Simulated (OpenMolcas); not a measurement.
# Pt³⁺ among point charges: CASSCF and CASPT2 levels and susceptibility

How does a field of 6 point charges split the states of Pt³⁺, and what χT follows?

Method: state-averaged CASSCF and CASPT2, spin-orbit coupling by RASSI with atomic mean-field integrals. Code: OpenMolcas 26.06.

### 1 What is computed

- Species: Pt³⁺ (platinum, Z = 78, 75 electrons)
- Basis: ANO-RCC-VDZP [7s6p4d2f], 59 functions
- Scalar Hamiltonian: DKH2, point nucleus
- Inactive shells: 1s 2s 2p 3s 3p 3d 4s 4p 4d 4f 5s 5p
- Active space: 7 electrons in 5 orbitals (5d)
- Some configurations of this space: 5d⁷
- Orbitals: optimised for each spin and parity, averaged over all roots

The outer shells:

5d7
```
5d [↑↓][↑↓][↑ ][↑ ][↑ ]
```

The ion sits among 6 point charges of -1.5 e arranged as a trigonal prism (D3h), 2.09 Å from the ion, with a polar angle of 44.7° against the regular 49.1°.

The work runs as a chain of OpenMolcas steps in one folder; each step below is one input file. Labels, J, g values, rates, χT and fits are worked out afterwards by a script from the matrices that RASSI stores.

### 2 One- and two-electron integrals

Input file a.inp:

```
&GATEWAY
Coord
1

Pt 0.0 0.0 0.0
Basis=ANO-RCC-VDZP
Group=NoSym
NoMove
AngMom=0.0 0.0 0.0
AMFI
XField
6 Angstrom 0
1.469602 0.000000 1.486058 -1.500000
-0.734801 1.272713 1.486058 -1.500000
-0.734801 -1.272713 1.486058 -1.500000
1.469602 0.000000 -1.486058 -1.500000
-0.734801 1.272713 -1.486058 -1.500000
-0.734801 -1.272713 -1.486058 -1.500000
&SEWARD
```

Launch:

```console
> OMP_NUM_THREADS=1 MOLCAS_MEM=1689 MOLCAS_PROJECT=a pymolcas a.inp > a.log
```

Log:

```text
Basis set label: PT.ANO-RCC...7S6P4D2F.

      Electronic valence basis set:
      ------------------
      Associated Effective Charge  78.000000 au
      Associated Actual Charge     78.000000 au
      Nuclear Model: Point charge

      Shell  nPrim  nBasis  Cartesian Spherical Contaminant
         s      24       7        X
         p      21       6        X
         d      15       4                 X
         f      11       2                 X
                  Relativistic Douglas-Kroll-Hess integrals:
                    - DKH order of Hamiltonian: 2
                    - DKH order of Properties : 0
                  Atomic mean-field integrals
```

### 3 Reference wave functions, quartets, 10 roots

Input file a.inp:

```
&RASSCF
FileOrb=start.orb
Symmetry=1
Spin=4
nActEl=7 0 0
Inactive=34
Ras2=5
CIRoot=10 10 1
SDav=10
CIMx=300
Iter=120 100
PrWF=0.3
OrbListing=Nothing
MaxOrb=0
>>> COPY $Project.JobIph JOB001
```

start.orb holds the contracted functions of the basis, ordered by shell, or the orbitals of the step before.

Log, cut to the lines that bear on the results:

```text
[...]
      Number of active orbitals                  5
[...]
      Spin quantum number                      1.5
[...]
      Active orbitals                            5
[...]
      Number of CSFs                            10
      Number of root(s) required                10
[...]
      Convergence after 10 iterations
[...]
      Natural orbitals and occupation numbers for root  1
      sym 1:   2.000000   1.000000   2.000000   1.000000   1.000000
      Natural orbitals and occupation numbers for root  2
      sym 1:   2.000000   1.000000   2.000000   1.000000   1.000000
      Natural orbitals and occupation numbers for root  3
      sym 1:   1.894554   1.105446   1.000000   1.105446   1.894554
::    RASSCF root number  1 Total energy: -18400.81301453
::    RASSCF root number  2 Total energy: -18400.81301452
::    RASSCF root number  3 Total energy: -18400.80263776
[...]
::    RASSCF root number  7 Total energy: -18400.78476158
::    RASSCF root number  8 Total energy: -18400.72394916
::    RASSCF root number  9 Total energy: -18400.71358093
::    RASSCF root number 10 Total energy: -18400.71358091
```

### 4 CASSCF: doublets, 40 roots

Input file a.inp:

```
&RASSCF
FileOrb=start.orb
Symmetry=1
Spin=2
nActEl=7 0 0
Inactive=34
Ras2=5
CIRoot=40 40 1
SDav=40
CIMx=300
Iter=120 100
PrWF=0.3
OrbListing=Nothing
MaxOrb=0
>>> COPY $Project.JobIph JOB002
```

Launch:

```console
> OMP_NUM_THREADS=1 MOLCAS_MEM=1689 MOLCAS_PROJECT=a pymolcas a.inp > a.log
```

Log, cut to the lines that bear on the results:

```text
[...]
      Number of active orbitals                  5
[...]
      Spin quantum number                      0.5
[...]
      Active orbitals                            5
[...]
      Number of CSFs                            40
      Number of root(s) required                40
[...]
      Convergence after  7 iterations
[...]
      Natural orbitals and occupation numbers for root  1
      sym 1:   0.197942   1.049656   1.986425   1.883959   1.882018
      Natural orbitals and occupation numbers for root  2
      sym 1:   0.197942   1.049656   1.986406   1.884725   1.881272
      Natural orbitals and occupation numbers for root  3
      sym 1:   1.055067   1.055068   1.604532   1.642666   1.642666
::    RASSCF root number  1 Total energy: -18400.76140617
::    RASSCF root number  2 Total energy: -18400.76140616
::    RASSCF root number  3 Total energy: -18400.75004243
[...]
::    RASSCF root number 27 Total energy: -18400.66367175
::    RASSCF root number 28 Total energy: -18400.66367175
::    RASSCF root number 29 Total energy: -18400.65332462
::    RASSCF root number 30 Total energy: -18400.65332462
```

### 5 State interaction with spin-orbit coupling

Input file a.inp:

```
&RASSI
NrOfJobIphs=2 10 40
1 2 3 4 5 6 7 8 9 10
1 2 3 4 5 6 7 8 9 10 11 12 13 14 15 16 17 18 19 20 21 22 23 24 25 26 27
28 29 30 31 32 33 34 35 36 37 38 39 40
IphNames
JOB001
JOB002
EJob
SpinOrbit
DIPRint=1.0
SOCoupling=1000.0
Subsets=2
Property=9
'ANGMOM' 1 'ANGMOM' 2 'ANGMOM' 3 'MLTPL  1' 1 'MLTPL  1' 2 'MLTPL  1' 3
'AMFI' 1 'AMFI' 2 'AMFI' 3
SOProperty=3
'ANGMOM' 1 'ANGMOM' 2 'ANGMOM' 3
```

Log, cut to the lines that bear on the results:

```text
SPIN-FREE ENERGIES:
  (Shifted by EMIN (a.u.) =     -18400.8130145255)
 SF State       Relative EMIN(au)   Rel lowest level(eV)    D:o, cm**(-1)      L_eff
     1             0.0000000000        0.0000000000              0.0000         3.0
     2             0.0000000013        0.0000000366              0.0003         3.0
     3             0.0103767640        0.2823661338           2277.4365         2.2
     4             0.0196810412        0.5355484144           4319.4893         3.0
     5             0.0197756275        0.5381222376           4340.2486         3.0
     6             0.0282529423        0.7688017261           6200.8041         2.9
     7             0.0282529490        0.7688019082           6200.8056         2.9
    11             0.0516083602        1.4043350218          11326.7258         3.9
    12             0.0516083652        1.4043351585          11326.7269         3.9
    13             0.0629720987        1.7135581016          13820.7782         3.8
[...]
Eigenvalues of complex Hamiltonian:
   -----------------------------------
  (Shifted by EMIN (a.u.) =     -18400.8130145255)
 SO State       Relative EMIN(au)   Rel lowest level(eV)    D:o, cm**(-1)     J-value
     1            -0.0420814641        0.0000000000              0.0000         3.0
     2            -0.0420814641        0.0000000000              0.0000         3.0
     3            -0.0383167146        0.1024440513            826.2670         3.7
     4            -0.0383167146        0.1024440513            826.2670         3.7
     5            -0.0347591990        0.1992489831           1607.0514         4.1
     6            -0.0347591990        0.1992489831           1607.0514         4.1
     7            -0.0344772330        0.2069216676           1668.9358         4.0
     8            -0.0344772330        0.2069216676           1668.9358         4.0
     9            -0.0304743649        0.3158452576           2547.4638         1.7
    10            -0.0304743649        0.3158452576           2547.4638         1.7
    11            -0.0091662232        0.8956693318           7224.0603         2.3
[...]
```

These steps: 12 s of run time, 1 thread of Arm Neoverse V1, shared host.

States without spin-orbit coupling:

| state | degeneracy | E (cm-1) | free-ion L (%) |
| --- | --- | --- | --- |
| 4E | 2 | 0 | F (100) |
| 4A2 | 1 | 2277 | F (52) |
| 4A1 | 1 | 4319 | F (100) |
| 4A2 | 1 | 4340 | F (100) |
| 4E | 2 | 6201 | F (96) |
| 2E | 2 | 11327 | G (39) |
| 2A1 | 1 | 13821 | G (90) |
| 2A2 | 1 | 14570 | H (86) |
| 2E | 2 | 16330 | D (49) |
| 2E | 2 | 16398 | G (69) |
| 2E | 2 | 16617 | G (65) |
| 2E | 2 | 18357 | H (50) |
| 4A2 | 1 | 19548 | P (52) |
| 2A2 | 1 | 19657 | G (86) |
| 2A1 | 1 | 19681 | G (85) |
| 2E | 2 | 21033 | P (76) |
| 4E | 2 | 21823 | P (96) |
| 2A2 | 1 | 22002 | P (74) |
| 2A1 | 1 | 24756 | H (83) |
| 2A2 | 1 | 24768 | H (83) |
| 2E | 2 | 25382 | D (41) |
| 2E | 2 | 27123 | D (86) |
| 2E | 2 | 29018 | H (100) |
| 2A1 | 1 | 29549 | D (94) |

With spin-orbit coupling:

| E (cm-1) | Degeneracy | Label | 2S+1 | g |
| --- | --- | --- | --- | --- |
| 0.0 | 2 | E1/2 | 4 | 0.04 0.04 9.44 |
| 826.3 | 2 | E1/2 | 4 | 0.04 0.04 6.17 |
| 1607 | 2 | E1/2 | 4 | 1.04 5.58 5.58 |
| 1669 | 2 | E3/2 | 4 | 0.00 0.00 3.57 |
| 2547 | 2 | E3/2 | 4 | 0.00 0.00 11.67 |
| 7224 | 2 | E3/2 | 4 | 0.00 0.00 4.20 |
| 10621 | 2 | E1/2 | 4 | 0.22 1.58 1.58 |
| 11617 | 2 | E1/2 | 4 | 0.03 0.03 8.30 |
| 12451 | 2 | E1/2 | 4 | 0.56 0.79 0.79 |
| 12978 | 2 | E3/2 | 4 | 0.00 0.00 2.30 |
| 13023 | 2 | E1/2 | 4 | 0.00 0.00 7.34 |
| 13343 | 2 | E1/2 | 4 | 0.03 0.03 4.61 |
| 15186 | 2 | E1/2 | 4 | 2.05 2.05 2.32 |
| 15964 | 2 | E3/2 | 4 | 0.00 0.00 3.04 |
| 18277 | 2 | E1/2 | 2 | 1.21 3.39 3.39 |
| 20063 | 2 | E3/2 | 2 | 0.00 0.00 3.39 |
| 21461 | 2 | E3/2 | 4 | 0.00 0.00 3.19 |
| 21732 | 2 | E1/2 | 4 | 0.31 0.31 1.27 |
| 21850 | 2 | E3/2 | 2 | 0.00 0.00 10.12 |
| 22031 | 2 | E1/2 | 2 | 1.42 5.42 5.42 |
| 22481 | 2 | E3/2 | 2 | 0.00 0.00 3.65 |
| 22765 | 2 | E1/2 | 2 | 0.06 0.06 5.73 |
| 24285 | 2 | E1/2 | 2 | 0.05 0.05 7.86 |
| 25152 | 2 | E1/2 | 2 | 0.03 0.03 5.63 |

The table of states holds 24 of 33 computed; the rest, higher up, is left out. Labels of spin-orbit levels are those of the rotation subgroup (D3 for D3h). Principal g values are given for doublets only; a zero marks a field direction without first-order Zeeman splitting.

Powder χT (cm³ K/mol): 2.80 at 2 K, 2.80 at 5 K, 2.82 at 10 K, 2.85 at 20 K, 2.95 at 50 K, 3.11 at 100 K, 3.28 at 150 K, 3.43 at 200 K, 3.58 at 250 K, 3.72 at 300 K.

### 6 CASPT2: IPEA 0.25, imaginary shift 0.1 (closed shells correlated: 4f 5s 5p)

Input file a.inp:

```
>>> COPY JOB001 $Project.JobIph
&CASPT2
Multistate=10 1 2 3 4 5 6 7 8 9 10
NoMult
Frozen=23
IPEA=0.25
Imaginary=0.1
MaxIter=60
WThr=0.0 0.3 0.05
PrWF=0.5
NoMix
>>> COPY JOB002 $Project.JobIph
&CASPT2
Multistate=40 1 2 3 4 5 6 7 8 9 10 11 12 13 14 15 16 17 18 19 20 21 22
23 24 25 26 27 28 29 30 31 32 33 34 35 36 37 38 39 40
NoMult
Frozen=23
IPEA=0.25
Imaginary=0.1
MaxIter=60
WThr=0.0 0.3 0.05
PrWF=0.5
NoMix
```

Log:

```text
Orbital specifications:
      -----------------------

      Symmetry species                           1
                                                 a
      Frozen orbitals                           23
      Inactive orbitals                         11
      Active orbitals                            5
      Secondary orbitals                        20
      Deleted orbitals                           0
      Number of basis functions                 59
Type of calculation                        SS-CASPT2
      Fock operator                              state-specific
      IPEA shift                                 0.25
      Real shift                                 0.00
      Imaginary shift                            0.10
      The input orbitals will be transformed to quasi-canonical
Reference energy:      -18400.8130145255
      E2 (Non-variational):      -0.3125678753
      Shift correction:          -0.0001501313
      E2 (Variational):          -0.3127180066
      Total energy:          -18401.1257325321
      Residual norm:              0.0000000736
      Reference weight:           0.94130
      Contributions to the CASPT2 correlation energy
      Active & Virtual Only:         -0.1078101188
      One Inactive Excited:          -0.1214222804
      Two Inactive Excited:          -0.0833354761
Reference energy:      -18400.8130145242
      E2 (Non-variational):      -0.3119882373
      Shift correction:          -0.0001469768
      E2 (Variational):          -0.3121352141
      Total energy:          -18401.1251497382
      Residual norm:              0.0000000718
      Reference weight:           0.94165
      Contributions to the CASPT2 correlation energy
      Active & Virtual Only:         -0.1076150093
      One Inactive Excited:          -0.1210980473
      Two Inactive Excited:          -0.0832751807
::    CASPT2 Root  1     Total energy: -18401.12573253
::    CASPT2 Root  2     Total energy: -18401.12514974
::    CASPT2 Root  3     Total energy: -18401.11925904
::    CASPT2 Root  4     Total energy: -18401.10395950
::    CASPT2 Root  5     Total energy: -18401.10391130
::    CASPT2 Root  6     Total energy: -18401.09610763
::    CASPT2 Root  7     Total energy: -18401.09610561
::    CASPT2 Root  8     Total energy: -18401.03519361
::    CASPT2 Root  9     Total energy: -18401.03189697
::    CASPT2 Root 10     Total energy: -18401.03189832
Orbital specifications:
      -----------------------

      Symmetry species                           1
                                                 a
      Frozen orbitals                           23
      Inactive orbitals                         11
      Active orbitals                            5
      Secondary orbitals                        20
      Deleted orbitals                           0
      Number of basis functions                 59
Type of calculation                        SS-CASPT2
      Fock operator                              state-specific
      IPEA shift                                 0.25
      Real shift                                 0.00
      Imaginary shift                            0.10
      The input orbitals will be transformed to quasi-canonical
Reference energy:      -18400.7614061653
      E2 (Non-variational):      -0.3189867942
      Shift correction:          -0.0001762104
      E2 (Variational):          -0.3191630046
      Total energy:          -18401.0805691700
      Residual norm:              0.0000009284
      Reference weight:           0.93909
      Contributions to the CASPT2 correlation energy
      Active & Virtual Only:         -0.1132111262
      One Inactive Excited:          -0.1203067609
      Two Inactive Excited:          -0.0854689071
Reference energy:      -18400.7614061603
      E2 (Non-variational):      -0.3189843678
      Shift correction:          -0.0001761671
      E2 (Variational):          -0.3191605350
      Total energy:          -18401.0805666953
      Residual norm:              0.0000009291
      Reference weight:           0.93910
      Contributions to the CASPT2 correlation energy
      Active & Virtual Only:         -0.1132086696
      One Inactive Excited:          -0.1203067702
      Two Inactive Excited:          -0.0854689280
::    CASPT2 Root  1     Total energy: -18401.08056917
::    CASPT2 Root  2     Total energy: -18401.08056670
::    CASPT2 Root  3     Total energy: -18401.06905322
::    CASPT2 Root  4     Total energy: -18401.06411501
::    CASPT2 Root  5     Total energy: -18401.05924652
::    CASPT2 Root  6     Total energy: -18401.05936889
::    CASPT2 Root  7     Total energy: -18401.05611217
::    CASPT2 Root  8     Total energy: -18401.05605202
::    CASPT2 Root  9     Total energy: -18401.05516499
::    CASPT2 Root 10     Total energy: -18401.05509100
::    CASPT2 Root 11     Total energy: -18401.04319924
::    CASPT2 Root 12     Total energy: -18401.04320333
::    CASPT2 Root 13     Total energy: -18401.03873312
::    CASPT2 Root 14     Total energy: -18401.03862193
::    CASPT2 Root 15     Total energy: -18401.03923793
::    CASPT2 Root 16     Total energy: -18401.03923787
::    CASPT2 Root 17     Total energy: -18401.03731213
::    CASPT2 Root 18     Total energy: -18401.01602675
::    CASPT2 Root 19     Total energy: -18401.01594769
::    CASPT2 Root 20     Total energy: -18401.00947579
::    CASPT2 Root 21     Total energy: -18401.00930182
::    CASPT2 Root 22     Total energy: -18401.01132139
::    CASPT2 Root 23     Total energy: -18401.01130556
::    CASPT2 Root 24     Total energy: -18400.99672666
::    CASPT2 Root 25     Total energy: -18400.99672478
::    CASPT2 Root 26     Total energy: -18401.00241279
::    CASPT2 Root 27     Total energy: -18400.97551154
::    CASPT2 Root 28     Total energy: -18400.97568369
::    CASPT2 Root 29     Total energy: -18400.98031730
::    CASPT2 Root 30     Total energy: -18400.98037162
```

Time for this run: 12 s (1 thread of Arm Neoverse V1, shared host).

SS-CASPT2: lowest energy less the reference's lowest, -0.3124 hartree; reference weights 0.934 to 0.942.

States without spin-orbit coupling:

| state | degeneracy | E (cm-1) | free-ion L (%) |
| --- | --- | --- | --- |
| 4E | 2 | 0 | F (100) |
| 4A2 | 1 | 1357 | F (52) |
| 4A1 | 1 | 4715 | F (100) |
| 4A2 | 1 | 4725 | F (100) |
| 4E | 2 | 6438 | F (96) |
| 2E | 2 | 9849 | G (39) |
| 2A1 | 1 | 12376 | G (90) |
| 2A2 | 1 | 13460 | H (86) |
| 2E | 2 | 14515 | D (49) |
| 2E | 2 | 15223 | G (69) |
| 2E | 2 | 15432 | G (65) |
| 2E | 2 | 18050 | H (50) |
| 2E | 2 | 18919 | P (76) |
| 2A2 | 1 | 19030 | G (86) |
| 2A1 | 1 | 19055 | G (85) |
| 2A2 | 1 | 19342 | P (74) |
| 4A2 | 1 | 19807 | P (52) |
| 4E | 2 | 20530 | P (96) |
| 2A1 | 1 | 24014 | H (83) |
| 2A2 | 1 | 24031 | H (83) |
| 2E | 2 | 25048 | D (86) |
| 2E | 2 | 25471 | D (41) |
| 2A1 | 1 | 27002 | D (94) |
| 2E | 2 | 28250 | H (100) |

With spin-orbit coupling:

| E (cm-1) | Degeneracy | Label | 2S+1 | g |
| --- | --- | --- | --- | --- |
| 0 | 2 | E1/2 | 4 | 0.03 0.03 9.45 |
| 740 | 2 | E1/2 | 4 | 0.03 0.03 6.17 |
| 920 | 2 | E1/2 | 4 | 1.09 5.52 5.52 |
| 1320 | 2 | E3/2 | 4 | 0.00 0.00 3.73 |
| 2700 | 2 | E3/2 | 4 | 0.00 0.00 11.63 |
| 6350 | 2 | E3/2 | 4 | 0.00 0.00 4.02 |
| 10280 | 2 | E1/2 | 4 | 0.29 1.04 1.04 |
| 11430 | 2 | E1/2 | 4 | 0.74 0.99 0.99 |
| 11870 | 2 | E1/2 | 4 | 0.04 0.04 8.27 |
| 12660 | 2 | E3/2 | 4 | 0.00 0.00 2.39 |
| 12730 | 2 | E1/2 | 4 | 0.01 0.01 6.34 |
| 13350 | 2 | E1/2 | 4 | 0.03 0.03 5.70 |
| 14470 | 2 | E1/2 | 4 | 1.97 2.00 2.00 |
| 15440 | 2 | E3/2 | 4 | 0.00 0.00 3.25 |
| 17550 | 2 | E1/2 | 4 | 1.39 2.83 2.83 |
| 18900 | 2 | E3/2 | 2 | 0.00 0.00 3.54 |
| 20520 | 2 | E1/2 | 4 | 0.81 0.81 1.28 |
| 20540 | 2 | E3/2 | 4 | 0.00 0.00 2.83 |
| 20930 | 2 | E3/2 | 2 | 0.00 0.00 10.16 |
| 21030 | 2 | E1/2 | 2 | 1.48 5.75 5.75 |
| 21570 | 2 | E3/2 | 2 | 0.00 0.00 3.57 |
| 21830 | 2 | E1/2 | 2 | 0.08 0.08 5.65 |
| 23710 | 2 | E1/2 | 2 | 0.07 0.07 7.84 |
| 24020 | 2 | E1/2 | 2 | 0.07 0.07 5.63 |

Powder χT (cm³ K/mol): 2.80 at 2 K, 2.81 at 5 K, 2.83 at 10 K, 2.86 at 20 K, 2.97 at 50 K, 3.15 at 100 K, 3.32 at 150 K, 3.49 at 200 K, 3.64 at 250 K, 3.78 at 300 K.

### 7 The methods side by side

A. CASSCF
B. SS-CASPT2, IPEA 0.25, imaginary shift 0.1 (closed shells correlated: 4f 5s 5p)

| method | ground state | first state of that spin (cm-1) | first gap with spin-orbit (cm-1) | χT at 300 K |
| --- | --- | --- | --- | --- |
| A | 4E | 4A2 2277 | 826.3 | 3.72 |
| B | 4E | 4A2 1357 | 736.6 | 3.78 |

### 8 Results

| quantity | value |
| --- | --- |
| method | SS-CASPT2, IPEA 0.25, imaginary shift 0.1 (closed shells correlated: 4f 5s 5p) |
| spin-free ground state | 4E, 2-fold in its orbital part |
| first state of the same spin within the active space | 4A2 at 1360 cm⁻¹ |
| lowest level | 2-fold E1/2, g = 0.03, 0.03, 9.45 |
| next level | 736.6 cm⁻¹ |
| χT at 300 K | 3.78 cm³ K/mol |
| effective moment at 300 K | 5.50 μB |

Cost by method:

| method | time of its own steps | time with the reference |
| --- | --- | --- |
| A. CASSCF | 12 s | 12 s |
| B. SS-CASPT2, IPEA 0.25, imaginary shift 0.1, +4f 5s 5p | 12 s | 23 s |

Times are of one thread on a shared host.

**Reading.** The spin-free ground state (4E) comes to 100 % from free-ion F terms and keeps the highest spin of the shell. χT at 300 K is 3.78, against 1.88 cm³ K/mol for the spin alone, so orbital moment adds to it. An active space of the d shell alone favours high spin; real ions in strong fields can be low spin. CASPT2 does not keep the components of a term degenerate, and the means are used. The field of point charges can differ much from that of real complexes. With metal d orbitals alone active, the gaps between spin states are rough; where two lie within a few thousand cm-1, their order is open. Point charges carry no covalency, so the field is a model and not that of real ligands.
